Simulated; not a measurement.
# MoH₄ (septet): PBE, r2SCAN, B97M-V, PBE0, B3LYP over vertical spin and charge gaps and displaced geometries, def2-SVP, part 2 of 3

Earlier steps stand in the parts before.

### 14 r2SCAN, displaced geometry v1

Contents of in.yaml:

```yaml
crystal:
  periodic: [false, false, false]
  atoms:
    - {symbol: Mo, position_ang: [0.001083, -0.000039, 0.001657]}
    - {symbol: H, position_ang: [0.000249, 1.264818, 1.261804]}
    - {symbol: H, position_ang: [0.048913, -1.228172, 1.228891]}
    - {symbol: H, position_ang: [-0.055263, 1.251614, -1.303307]}
    - {symbol: H, position_ang: [-0.096948, -1.284507, -1.345096]}
basis:
  gaussian: {orbitals: def2-SVP}
magnetization: {spin_polarized: true, initial_magnetization: 6}
hamiltonian: {xc: {name: r2SCAN}}
output: {forces: true}
```

Started as:

```sh
$ dft run in.yaml --threads 1 --pin off --events-out ev --progress --plain --max-ram 2393MiB
```

The log of the run:

```text
Functional definition: r2SCAN
  name "r2SCAN"
  cite "Furness, Kaplan, Ning, Perdew & Sun, J. Phys. Chem. Lett. 11, 8208 (2020) doi:10.1021/acs.jpclett.0c02405"
  cite "Furness, Kaplan, Ning, Perdew & Sun, J. Phys. Chem. Lett. 11, 9248 (2020) doi:10.1021/acs.jpclett.0c03077"
  parent r2scan
  parameter k0 = 0.174
  parameter k1 = 0.065
  parameter a1 = 4.9479
  exchange = r2scan_x(k0 = k0, k1 = k1, a1 = a1)
  correlation = r2scan_c
535 factors; their error is unknown
mean field evaluation 1: about -1912.2411 eV, gradient 1.8e1 eV
mean field evaluation 2: about -1907.4600 eV, gradient 3.3e1 eV
mean field evaluation 4: about -1914.2924 eV, gradient 3.5e0 eV
mean field evaluation 8: about -1914.3810 eV, gradient 1.5e-1 eV
mean field evaluation 16: about -1914.3717 eV, gradient 3.7e-4 eV
mean field -1914.37174064 eV, -70.3518638609 hartree, gradient 1.8e-5 eV, S^2 12.007195; 0 other end points of the search recorded, 0 dependent functions left out
the calculation of the forces begins
reference -1914.37176664 eV, -70.3518648163 hartree; 12, 6 occupied and 39, 45 virtual orbitals, 535 factors
Total energy: -1914.37176664 eV, -70.3518648163 hartree
Atom 0 at     0.001083    -0.000039     0.001657 Å, force    -0.227733     0.094868    -0.670266 eV/Å
Atom 1 at     0.000249     1.264818     1.261804 Å, force     0.092288     0.013290     0.058014 eV/Å
Atom 2 at     0.048913    -1.228172     1.228891 Å, force     0.025178    -0.376080     0.417261 eV/Å
Atom 3 at    -0.055263     1.251614    -1.303307 Å, force     0.006580     0.122985    -0.043746 eV/Å
Atom 4 at    -0.096948    -1.284507    -1.345096 Å, force     0.103686     0.144937     0.238737 eV/Å
Dipole moment:    -0.004193    -0.006273    -0.067970 e Å
```

Run time: 3.6 s. Hardware: 1 thread of Arm Neoverse V2, shared host.

From the report: ⟨S²⟩ of the determinant 12.007 (pure septet: 12.00).

From charge 0, septet: +0.8 kcal/mol.

### 15 r2SCAN, displaced geometry v2

Contents of in.yaml:

```yaml
crystal:
  periodic: [false, false, false]
  atoms:
    - {symbol: Mo, position_ang: [0.003695, 0.001950, 0.000450]}
    - {symbol: H, position_ang: [-0.161179, 1.291324, 1.283344]}
    - {symbol: H, position_ang: [-0.083859, -1.293400, 1.284863]}
    - {symbol: H, position_ang: [-0.002150, 1.193931, -1.258923]}
    - {symbol: H, position_ang: [-0.104509, -1.377502, -1.352106]}
basis:
  gaussian: {orbitals: def2-SVP}
magnetization: {spin_polarized: true, initial_magnetization: 6}
hamiltonian: {xc: {name: r2SCAN}}
```

Launched as before.

The log of the run (excerpt; [...] marks lines left out):

```text
Functional definition: r2SCAN
  name "r2SCAN"
  cite "Furness, Kaplan, Ning, Perdew & Sun, J. Phys. Chem. Lett. 11, 8208 (2020) doi:10.1021/acs.jpclett.0c02405"
  cite "Furness, Kaplan, Ning, Perdew & Sun, J. Phys. Chem. Lett. 11, 9248 (2020) doi:10.1021/acs.jpclett.0c03077"
  parent r2scan
[...]
535 factors; their error is unknown
[...]
mean field -1914.30039247 eV, -70.3492418638 hartree, gradient 7.9e-5 eV, S^2 12.007600; 0 other end points of the search recorded, 0 dependent functions left out
reference -1914.30041829 eV, -70.3492428127 hartree; 12, 6 occupied and 39, 45 virtual orbitals, 535 factors
Total energy: -1914.30041829 eV, -70.3492428127 hartree
```

Wall time 2.7 s (1 thread of Arm Neoverse V2, shared host).

From the report: ⟨S²⟩ of the determinant 12.008 (pure septet: 12.00).

From charge 0, septet: +2.4 kcal/mol.

### 16 B97M-V, charge 0, septet

Contents of in.yaml:

```yaml
crystal:
  periodic: [false, false, false]
  atoms:
    - {symbol: Mo, position_ang: [0.000000, 0.000000, 0.000000]}
    - {symbol: H, position_ang: [0.000000, 1.281000, 1.271300]}
    - {symbol: H, position_ang: [0.000700, -1.271300, 1.281000]}
    - {symbol: H, position_ang: [-0.000700, 1.271300, -1.281000]}
    - {symbol: H, position_ang: [0.000000, -1.281000, -1.271300]}
basis:
  gaussian: {orbitals: def2-SVP}
magnetization: {spin_polarized: true, initial_magnetization: 6}
hamiltonian: {xc: {name: B97M-V}}
```

Launched as before.

The log of the run (excerpt; [...] marks lines left out):

```text
Functional definition: B97M-V
  name "B97M-V"
  cite "Mardirossian & Head-Gordon, J. Chem. Phys. 142, 074111 (2015) doi:10.1063/1.4907719"
  cite "Becke, J. Chem. Phys. 107, 8554 (1997) doi:10.1063/1.475007"
  cite "Vydrov & Van Voorhis, J. Chem. Phys. 133, 244103 (2010) doi:10.1063/1.3521275"
  # Of w^i u^j: cxij and so on, Table III.
[...]
  gx(w, u) = cx00 + cx01*u + cx02*u^2 + (cx10 + cx11*u)*w
[...]
  gos(w, u) = cos00 + cos01*u + cos03*u^3 + cos10*w + cos32*w^3*u^2
[...]
      + integral(e_c_pw_mod_opposite_spin*gos(b97_w_opposite, b97_u_opposite)) + vv10(b, c)
535 factors; their error is unknown
[...]
mean field -1913.44950872 eV, -70.3179724628 hartree, gradient 6.4e-5 eV, S^2 12.002677; 0 other end points of the search recorded, 0 dependent functions left out
reference -1913.44960399 eV, -70.3179759639 hartree; 12, 6 occupied and 39, 45 virtual orbitals, 535 factors
Total energy: -1913.44960399 eV, -70.3179759639 hartree
```

It took 6 s on 1 thread of Arm Neoverse V2, shared host.

From the report: ⟨S²⟩ of the determinant 12.003 (pure septet: 12.00).

### 17 B97M-V, displaced geometry v1

Contents of in.yaml:

```yaml
crystal:
  periodic: [false, false, false]
  atoms:
    - {symbol: Mo, position_ang: [0.001083, -0.000039, 0.001657]}
    - {symbol: H, position_ang: [0.000249, 1.264818, 1.261804]}
    - {symbol: H, position_ang: [0.048913, -1.228172, 1.228891]}
    - {symbol: H, position_ang: [-0.055263, 1.251614, -1.303307]}
    - {symbol: H, position_ang: [-0.096948, -1.284507, -1.345096]}
basis:
  gaussian: {orbitals: def2-SVP}
magnetization: {spin_polarized: true, initial_magnetization: 6}
hamiltonian: {xc: {name: B97M-V}}
```

Same command.

The log of the run (excerpt; [...] marks lines left out):

```text
Functional definition: B97M-V
  name "B97M-V"
  cite "Mardirossian & Head-Gordon, J. Chem. Phys. 142, 074111 (2015) doi:10.1063/1.4907719"
  cite "Becke, J. Chem. Phys. 107, 8554 (1997) doi:10.1063/1.475007"
  cite "Vydrov & Van Voorhis, J. Chem. Phys. 133, 244103 (2010) doi:10.1063/1.3521275"
  # Of w^i u^j: cxij and so on, Table III.
[...]
  gx(w, u) = cx00 + cx01*u + cx02*u^2 + (cx10 + cx11*u)*w
[...]
  gos(w, u) = cos00 + cos01*u + cos03*u^3 + cos10*w + cos32*w^3*u^2
[...]
      + integral(e_c_pw_mod_opposite_spin*gos(b97_w_opposite, b97_u_opposite)) + vv10(b, c)
535 factors; their error is unknown
[...]
mean field -1913.40642583 eV, -70.3163891957 hartree, gradient 2.2e-5 eV, S^2 12.002716; 0 other end points of the search recorded, 0 dependent functions left out
reference -1913.40652117 eV, -70.3163926996 hartree; 12, 6 occupied and 39, 45 virtual orbitals, 535 factors
Total energy: -1913.40652117 eV, -70.3163926996 hartree
```

Wall time 6 s (1 thread of Arm Neoverse V2, shared host).

From the report: ⟨S²⟩ of the determinant 12.003 (pure septet: 12.00).

From charge 0, septet: +1.0 kcal/mol.

### 18 PBE0, charge 0, septet

Contents of in.yaml:

```yaml
crystal:
  periodic: [false, false, false]
  atoms:
    - {symbol: Mo, position_ang: [0.000000, 0.000000, 0.000000]}
    - {symbol: H, position_ang: [0.000000, 1.281000, 1.271300]}
    - {symbol: H, position_ang: [0.000700, -1.271300, 1.281000]}
    - {symbol: H, position_ang: [-0.000700, 1.271300, -1.281000]}
    - {symbol: H, position_ang: [0.000000, -1.281000, -1.271300]}
basis:
  gaussian: {orbitals: def2-SVP}
magnetization: {spin_polarized: true, initial_magnetization: 6}
hamiltonian: {xc: {name: PBE0}}
output: {forces: true, orbitals: {seedname: orbitals}}
```

The command is unchanged.

The log of the run:

```text
Functional definition: PBE0
  name "PBE0"
  cite "Adamo & Barone, J. Chem. Phys. 110, 6158 (1999) doi:10.1063/1.478522"
  cite "Perdew, Burke & Ernzerhof, Phys. Rev. Lett. 77, 3865 (1996) doi:10.1103/PhysRevLett.77.3865"
  parent pbe
  parameter a = 0.25
  parameter kappa = 0.804
  parameter beta = 0.06672455060314922
  exchange = (1 - a)*pbe_x(kappa = kappa, mu = beta*pi^2/3) + a*exact_x
  correlation = pbe_c(beta = beta)
535 factors; integrals over basis functions are off by at most 1.6e-3 eV
mean field evaluation 1: about -1911.0854 eV, gradient 1.6e1 eV
mean field evaluation 2: about -1909.6165 eV, gradient 2.3e1 eV
mean field evaluation 4: about -1912.6419 eV, gradient 3.9e-1 eV
mean field evaluation 8: about -1912.7440 eV, gradient 1.7e-2 eV
mean field evaluation 16: about -1912.7440 eV, gradient 8.7e-6 eV
mean field -1912.74397060 eV, -70.2920444150 hartree, gradient 8.0e-6 eV, S^2 12.009665; 0 other end points of the search recorded, 0 dependent functions left out
the calculation of the forces begins
reference -1912.74401795 eV, -70.2920461550 hartree; 12, 6 occupied and 39, 45 virtual orbitals, 535 factors
Total energy: -1912.74401795 eV, -70.2920461550 hartree
Atom 0 at     0.000000     0.000000     0.000000 Å, force    -0.000000    -0.000000     0.000000 eV/Å
Atom 1 at     0.000000     1.281000     1.271300 Å, force     0.000000     0.005987     0.005941 eV/Å
Atom 2 at     0.000700    -1.271300     1.281000 Å, force     0.000003    -0.005941     0.005986 eV/Å
Atom 3 at    -0.000700     1.271300    -1.281000 Å, force    -0.000003     0.005941    -0.005986 eV/Å
Atom 4 at     0.000000    -1.281000    -1.271300 Å, force     0.000000    -0.005987    -0.005941 eV/Å
Dipole moment:    -0.000000    -0.000000    -0.000000 e Å
```

Run time: 2.1 s. Hardware: 1 thread of Arm Neoverse V2, shared host.

From the report: ⟨S²⟩ of the determinant 12.010 (pure septet: 12.00).

### 19 PBE0, charge 0, quintet

in.yaml, as its differences from that of step 18:

```diff
@@ -10,3 +10,3 @@
   gaussian: {orbitals: def2-SVP}
-magnetization: {spin_polarized: true, initial_magnetization: 6}
+magnetization: {spin_polarized: true, initial_magnetization: 4}
 hamiltonian: {xc: {name: PBE0}}
```

The command is unchanged.

The log of the run (excerpt; [...] marks lines left out):

```text
Functional definition: PBE0
  name "PBE0"
  cite "Adamo & Barone, J. Chem. Phys. 110, 6158 (1999) doi:10.1063/1.478522"
  cite "Perdew, Burke & Ernzerhof, Phys. Rev. Lett. 77, 3865 (1996) doi:10.1103/PhysRevLett.77.3865"
  parent pbe
[...]
535 factors; integrals over basis functions are off by at most 1.6e-3 eV
[...]
mean field -1913.08596903 eV, -70.3046126257 hartree, gradient 8.6e-6 eV, S^2 6.004735; 13 other end points of the search recorded, 0 dependent functions left out
[...]
WARN: the results are in doubt because the forces break the atoms' symmetry
[...]
Atom 1 at     0.000000     1.281000     1.271300 Å, force     0.000225    -0.438840     0.383199 eV/Å
Atom 2 at     0.000700    -1.271300     1.281000 Å, force    -0.000016     0.441742     0.379851 eV/Å
Atom 3 at    -0.000700     1.271300    -1.281000 Å, force     0.000016    -0.441742    -0.379851 eV/Å
Atom 4 at     0.000000    -1.281000    -1.271300 Å, force    -0.000225     0.438840    -0.383199 eV/Å
Dipole moment:     0.000000    -0.000000     0.000000 e Å
In doubt: the forces break the atoms' symmetry
```

Wall time 16 s (1 thread of Arm Neoverse V2, shared host).

From the report: ⟨S²⟩ of the determinant 6.005 (pure quintet: 6.00). The program marks this result as in doubt; its last lines say why.

From charge 0, septet: -7.9 kcal/mol.

### 20 PBE0, charge 0, nonet

in.yaml, as its differences from that of step 19:

```diff
@@ -10,3 +10,3 @@
   gaussian: {orbitals: def2-SVP}
-magnetization: {spin_polarized: true, initial_magnetization: 4}
+magnetization: {spin_polarized: true, initial_magnetization: 8}
 hamiltonian: {xc: {name: PBE0}}
```

The command is unchanged.

The log of the run:

```text
Functional definition: PBE0
  name "PBE0"
  cite "Adamo & Barone, J. Chem. Phys. 110, 6158 (1999) doi:10.1063/1.478522"
  cite "Perdew, Burke & Ernzerhof, Phys. Rev. Lett. 77, 3865 (1996) doi:10.1103/PhysRevLett.77.3865"
  parent pbe
  parameter a = 0.25
  parameter kappa = 0.804
  parameter beta = 0.06672455060314922
  exchange = (1 - a)*pbe_x(kappa = kappa, mu = beta*pi^2/3) + a*exact_x
  correlation = pbe_c(beta = beta)
535 factors; integrals over basis functions are off by at most 1.6e-3 eV
mean field evaluation 1: about -1904.5801 eV, gradient 1.5e1 eV
mean field evaluation 2: about -1901.9688 eV, gradient 2.7e1 eV
mean field evaluation 4: about -1906.5436 eV, gradient 1.3e0 eV
mean field evaluation 8: about -1906.7849 eV, gradient 3.0e-2 eV
mean field evaluation 16: about -1906.7848 eV, gradient 4.7e-4 eV
mean field evaluation 32: about -1906.1572 eV, gradient 6.9e-1 eV
mean field evaluation 64: about -1906.7600 eV, gradient 1.6e0 eV
mean field -1906.78482650 eV, -70.0730499085 hartree, gradient 1.3e-6 eV, S^2 20.006058; 6 other end points of the search recorded, 0 dependent functions left out
the calculation of the forces begins
reference -1906.78486773 eV, -70.0730514238 hartree; 13, 5 occupied and 38, 46 virtual orbitals, 535 factors
Total energy: -1906.78486773 eV, -70.0730514238 hartree
Atom 0 at     0.000000     0.000000     0.000000 Å, force     0.000000    -0.000000     0.000000 eV/Å
Atom 1 at     0.000000     1.281000     1.271300 Å, force    -0.000000     0.823148     0.816915 eV/Å
Atom 2 at     0.000700    -1.271300     1.281000 Å, force     0.000450    -0.816918     0.823151 eV/Å
Atom 3 at    -0.000700     1.271300    -1.281000 Å, force    -0.000450     0.816918    -0.823151 eV/Å
Atom 4 at     0.000000    -1.281000    -1.271300 Å, force    -0.000000    -0.823148    -0.816915 eV/Å
Dipole moment:     0.000000    -0.000000    -0.000000 e Å
```

It took 7.5 s on 1 thread of Arm Neoverse V2, shared host.

From the report: ⟨S²⟩ of the determinant 20.006 (pure nonet: 20.00).

From charge 0, septet: +137.4 kcal/mol.

### 21 PBE0, charge 1, sextet

in.yaml, as its differences from that of step 20:

```diff
@@ -10,4 +10,5 @@
   gaussian: {orbitals: def2-SVP}
-magnetization: {spin_polarized: true, initial_magnetization: 8}
+total_charge: 1
+magnetization: {spin_polarized: true, initial_magnetization: 5}
 hamiltonian: {xc: {name: PBE0}}
-output: {forces: true, orbitals: {seedname: orbitals}}
+output: {orbitals: {seedname: orbitals}}
```

Launched as before.

The log of the run (excerpt; [...] marks lines left out):

```text
Functional definition: PBE0
  name "PBE0"
  cite "Adamo & Barone, J. Chem. Phys. 110, 6158 (1999) doi:10.1063/1.478522"
  cite "Perdew, Burke & Ernzerhof, Phys. Rev. Lett. 77, 3865 (1996) doi:10.1103/PhysRevLett.77.3865"
  parent pbe
[...]
574 factors; their error is unknown
[...]
mean field -1904.29953355 eV, -69.9817170774 hartree, gradient 9.6e-6 eV, S^2 8.778188; 3 other end points of the search recorded, 0 dependent functions left out
reference -1904.29956416 eV, -69.9817182022 hartree; 11, 6 occupied and 40, 45 virtual orbitals, 574 factors
Total energy: -1904.29956416 eV, -69.9817182022 hartree
```

Run time: 2.7 s. Hardware: 1 thread of Arm Neoverse V2, shared host.

From the report: ⟨S²⟩ of the determinant 8.778 (pure sextet: 8.75).

From charge 0, septet: +194.7 kcal/mol.

### 22 PBE0, charge 1, octet

in.yaml, as its differences from that of step 21:

```diff
@@ -11,4 +11,4 @@
 total_charge: 1
-magnetization: {spin_polarized: true, initial_magnetization: 5}
+magnetization: {spin_polarized: true, initial_magnetization: 7}
 hamiltonian: {xc: {name: PBE0}}
-output: {orbitals: {seedname: orbitals}}
+output: {forces: true, orbitals: {seedname: orbitals}}
```

Launched as before.

The log of the run:

```text
Functional definition: PBE0
  name "PBE0"
  cite "Adamo & Barone, J. Chem. Phys. 110, 6158 (1999) doi:10.1063/1.478522"
  cite "Perdew, Burke & Ernzerhof, Phys. Rev. Lett. 77, 3865 (1996) doi:10.1103/PhysRevLett.77.3865"
  parent pbe
  parameter a = 0.25
  parameter kappa = 0.804
  parameter beta = 0.06672455060314922
  exchange = (1 - a)*pbe_x(kappa = kappa, mu = beta*pi^2/3) + a*exact_x
  correlation = pbe_c(beta = beta)
535 factors; integrals over basis functions are off by at most 1.6e-3 eV
mean field evaluation 1: about -1897.0665 eV, gradient 2.7e1 eV
mean field evaluation 2: about -1894.5832 eV, gradient 3.6e1 eV
mean field evaluation 4: about -1901.8785 eV, gradient 9.2e-1 eV
mean field evaluation 8: about -1901.9994 eV, gradient 4.5e-2 eV
mean field evaluation 16: about -1902.0614 eV, gradient 1.4e0 eV
mean field evaluation 32: about -1902.2251 eV, gradient 2.4e-6 eV
mean field -1902.22510231 eV, -69.9054831355 hartree, gradient 2.4e-6 eV, S^2 15.756796; 2 other end points of the search recorded, 0 dependent functions left out
the calculation of the forces begins
reference -1902.22513023 eV, -69.9054841616 hartree; 12, 5 occupied and 39, 46 virtual orbitals, 535 factors
Total energy: -1902.22513023 eV, -69.9054841616 hartree
Atom 0 at     0.000000     0.000000     0.000000 Å, force     0.000000     0.000000     0.000000 eV/Å
Atom 1 at     0.000000     1.281000     1.271300 Å, force    -0.000000     0.946127     0.938962 eV/Å
Atom 2 at     0.000700    -1.271300     1.281000 Å, force     0.000517    -0.938966     0.946130 eV/Å
Atom 3 at    -0.000700     1.271300    -1.281000 Å, force    -0.000517     0.938966    -0.946130 eV/Å
Atom 4 at     0.000000    -1.281000    -1.271300 Å, force    -0.000000    -0.946127    -0.938962 eV/Å
Dipole moment:    -0.000000    -0.000000     0.000000 e Å
```

Run time: 4.5 s. Hardware: 1 thread of Arm Neoverse V2, shared host.

From the report: ⟨S²⟩ of the determinant 15.757 (pure octet: 15.75).

From charge 0, septet: +242.6 kcal/mol.

### 23 PBE0, displaced geometry v1

Contents of in.yaml:

```yaml
crystal:
  periodic: [false, false, false]
  atoms:
    - {symbol: Mo, position_ang: [0.001083, -0.000039, 0.001657]}
    - {symbol: H, position_ang: [0.000249, 1.264818, 1.261804]}
    - {symbol: H, position_ang: [0.048913, -1.228172, 1.228891]}
    - {symbol: H, position_ang: [-0.055263, 1.251614, -1.303307]}
    - {symbol: H, position_ang: [-0.096948, -1.284507, -1.345096]}
basis:
  gaussian: {orbitals: def2-SVP}
magnetization: {spin_polarized: true, initial_magnetization: 6}
hamiltonian: {xc: {name: PBE0}}
output: {forces: true, orbitals: {seedname: orbitals}}
```

Launched as before.

The log of the run:

```text
Functional definition: PBE0
  name "PBE0"
  cite "Adamo & Barone, J. Chem. Phys. 110, 6158 (1999) doi:10.1063/1.478522"
  cite "Perdew, Burke & Ernzerhof, Phys. Rev. Lett. 77, 3865 (1996) doi:10.1103/PhysRevLett.77.3865"
  parent pbe
  parameter a = 0.25
  parameter kappa = 0.804
  parameter beta = 0.06672455060314922
  exchange = (1 - a)*pbe_x(kappa = kappa, mu = beta*pi^2/3) + a*exact_x
  correlation = pbe_c(beta = beta)
537 factors; integrals over basis functions are off by at most 1.2e-3 eV
mean field evaluation 1: about -1911.0175 eV, gradient 1.6e1 eV
mean field evaluation 2: about -1909.4183 eV, gradient 2.3e1 eV
mean field evaluation 4: about -1912.5892 eV, gradient 1.8e0 eV
mean field evaluation 8: about -1912.7111 eV, gradient 1.1e-1 eV
mean field evaluation 16: about -1912.7112 eV, gradient 1.4e-3 eV
mean field -1912.71120510 eV, -70.2908403051 hartree, gradient 5.9e-5 eV, S^2 12.009384; 0 other end points of the search recorded, 0 dependent functions left out
the calculation of the forces begins
reference -1912.71125268 eV, -70.2908420536 hartree; 12, 6 occupied and 39, 45 virtual orbitals, 537 factors
Total energy: -1912.71125268 eV, -70.2908420536 hartree
Atom 0 at     0.001083    -0.000039     0.001657 Å, force    -0.218886     0.092672    -0.631923 eV/Å
Atom 1 at     0.000249     1.264818     1.261804 Å, force     0.088357     0.001867     0.043155 eV/Å
Atom 2 at     0.048913    -1.228172     1.228891 Å, force     0.024476    -0.362262     0.401204 eV/Å
Atom 3 at    -0.055263     1.251614    -1.303307 Å, force     0.006406     0.127052    -0.046689 eV/Å
Atom 4 at    -0.096948    -1.284507    -1.345096 Å, force     0.099647     0.140671     0.234252 eV/Å
Dipole moment:    -0.003588    -0.007906    -0.082507 e Å
```

It took 2.3 s on 1 thread of Arm Neoverse V2, shared host.

From the report: ⟨S²⟩ of the determinant 12.009 (pure septet: 12.00).

From charge 0, septet: +0.8 kcal/mol.

(Continued in part 3 of 3.)
